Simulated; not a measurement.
# BeS (F-43m): check of PAW against all-electron LAPW, by script

How well does PAW follow the all-electron answer for BeS (F-43m)? A script is to give a check of PAW against all-electron LAPW; the system is BeS (F-43m).

The COD entry's cell or inner coordinates are ideal or old and differ from later refinements, so a difference from it is no clean test against experiment.

Computed with the Python package of the program. The levels of theory stand in the script.

## Step 1: The structure

It takes space group F-43m (No. 216, cubic). Conventional cell: a = 4.850 Å, b = 4.850 Å, c = 4.850 Å, α = 90.00°, β = 90.00°, γ = 90.00°. Around Be (site symmetry -43m) lie 4 S at 2.10 Å. Around S (site symmetry -43m) lie 4 Be at 2.10 Å.

No structure file is read: the coordinates are typed or built in the script.

## Step 2: The script

Input file paw_lapw.py:

```python
"""Checking the PAW result for BeS with LAPW."""

import dft as az
import numpy as np
from tabulate import tabulate


def count_gap(report):
    # lowest empty less highest filled band, counting bands; zero where they overlap
    return max(report.get("gap_by_band_count_ev") or 0.0, 0.0)

vectors = np.array([
    [0.0, 2.425, 2.425],
    [2.425, 0.0, 2.425],
    [2.425, 2.425, 0.0],
])
crystal = (
    az.Lattice.of(vectors)
    .atom("Be", (0.0, 0.0, 0.0))
    .atom("S", (0.25, 0.25, 0.25))
)

model = (
    crystal.calculation()
    .functional("pbe")
    .kpoints(6)  # sampling of the Brillouin zone
    .occupations("fixed")
    .stress()
    .forces()
    .band_table()
)
variants = {
    "PAW": model.pseudopotentials("paw"),
    "LAPW": model.pseudopotentials("all_electron", lapw=True),
}
# totals differ by the cores that each treatment holds, so compare what does not depend on them
rows = []
for label, variant in variants.items():
    summary = variant.run(threads=1, pin="off").report
    levels = np.array(summary["eigenvalues_ev"][0]) - summary["fermi_energy_ev"]
    print(label, "levels at the first k-point near E_F:", np.round(levels[np.abs(levels) < 5], 3))
    rows.append((label, summary["n_electrons"], np.trace(summary["stress_gpa"]) / 3, count_gap(summary)))
print(tabulate(rows, headers=["treatment", "electrons in bands", "P GPa", "gap by band count eV"], floatfmt=".4f", tablefmt="simple"))
```

## Step 3: The calls as engine input

The engine receives this input (first run):

```yaml
crystal:
  lattice:
    - [0.0, 2.425, 2.425]
    - [2.425, 0.0, 2.425]
    - [2.425, 2.425, 0.0]
  atoms:
    - { symbol: Be, position: [0.0, 0.0, 0.0] }
    - { symbol: S, position: [0.25, 0.25, 0.25] }
kpoints:
  mp_grid:
    grid: [6, 6, 6]
hamiltonian:
  xc: pbe
  pseudopotentials:
    kind: paw
scf:
  occupations:
    method: fixed
output:
  forces: true
  stress: true
  eigenvalues: true
```

## Step 4: Running it

Launch:

```sh
python paw_lapw.py
```

Output:

```text
DeckWarning: basis.ecutwfc = 420 eV, auto-derived from the records' recommended cutoffs: set by Be (normal level)
PAW levels at the first k-point near E_F: [-0. -0.  0.]
LAPW levels at the first k-point near E_F: [-0. -0.  0.]
treatment      electrons in bands    P GPa    gap by band count eV
-----------  --------------------  -------  ----------------------
PAW                        8.0000   1.5836                  3.1088
LAPW                      18.0000   1.5589                  3.1098
```

(Warnings from the package without file and line.)

Wall time 4.1 s (1 thread of Intel Xeon Platinum 8375C at 2.90GHz (Ice Lake), shared host); peak memory 0.4 GiB.

## Step 5: Inputs of later runs

The engine's inputs for the other runs:

Run 2, against run 1:

```diff
@@ -15 +15,2 @@
-    kind: paw
+    kind: all_electron
+    lapw: {}
```

Lines on the test bed's own set-up are left out of the output.

A comment line of the script is reworded here; the code is as run.

## Step 6: The runs side by side

From the records of these 2 runs:

```
run    potentials  energy (eV/atom)  pressure (GPa)  gap on the mesh (eV)  SCF cycles  CPU time (s)
  1           paw         -498.4803            1.58                  3.11           6          0.57
  2  all_electron        -5633.3609            1.56                  3.11           6           2.8
```

Totals hang on method, basis and potentials, so only like runs compare.

## Step 7: What came out

| quantity | value |
| --- | --- |
| runs compared | 2 |
| difference in pressure | 0.02 GPa |
| difference in gap | 0.001 eV |

PAW gives 1.584 GPa and LAPW 1.559 GPa, 0.025 GPa apart. They took 0.6 and 2.8 s of processor time. Caveats:
- The computed bands are complete only to about 5.9 eV above the Fermi level.
- The Fermi level of a run with fixed occupations marks the highest occupied state on its mesh, not mid-gap.
- Of the deposited cell: the entry's cell lengths or inner coordinates differ somewhat from later room-temperature determinations.
- Gaps and levels are Kohn-Sham values on a finite set of k-points.
- Pressure is positive in compression; the treatments may keep other shells as core, so totals and counts of electrons can differ.
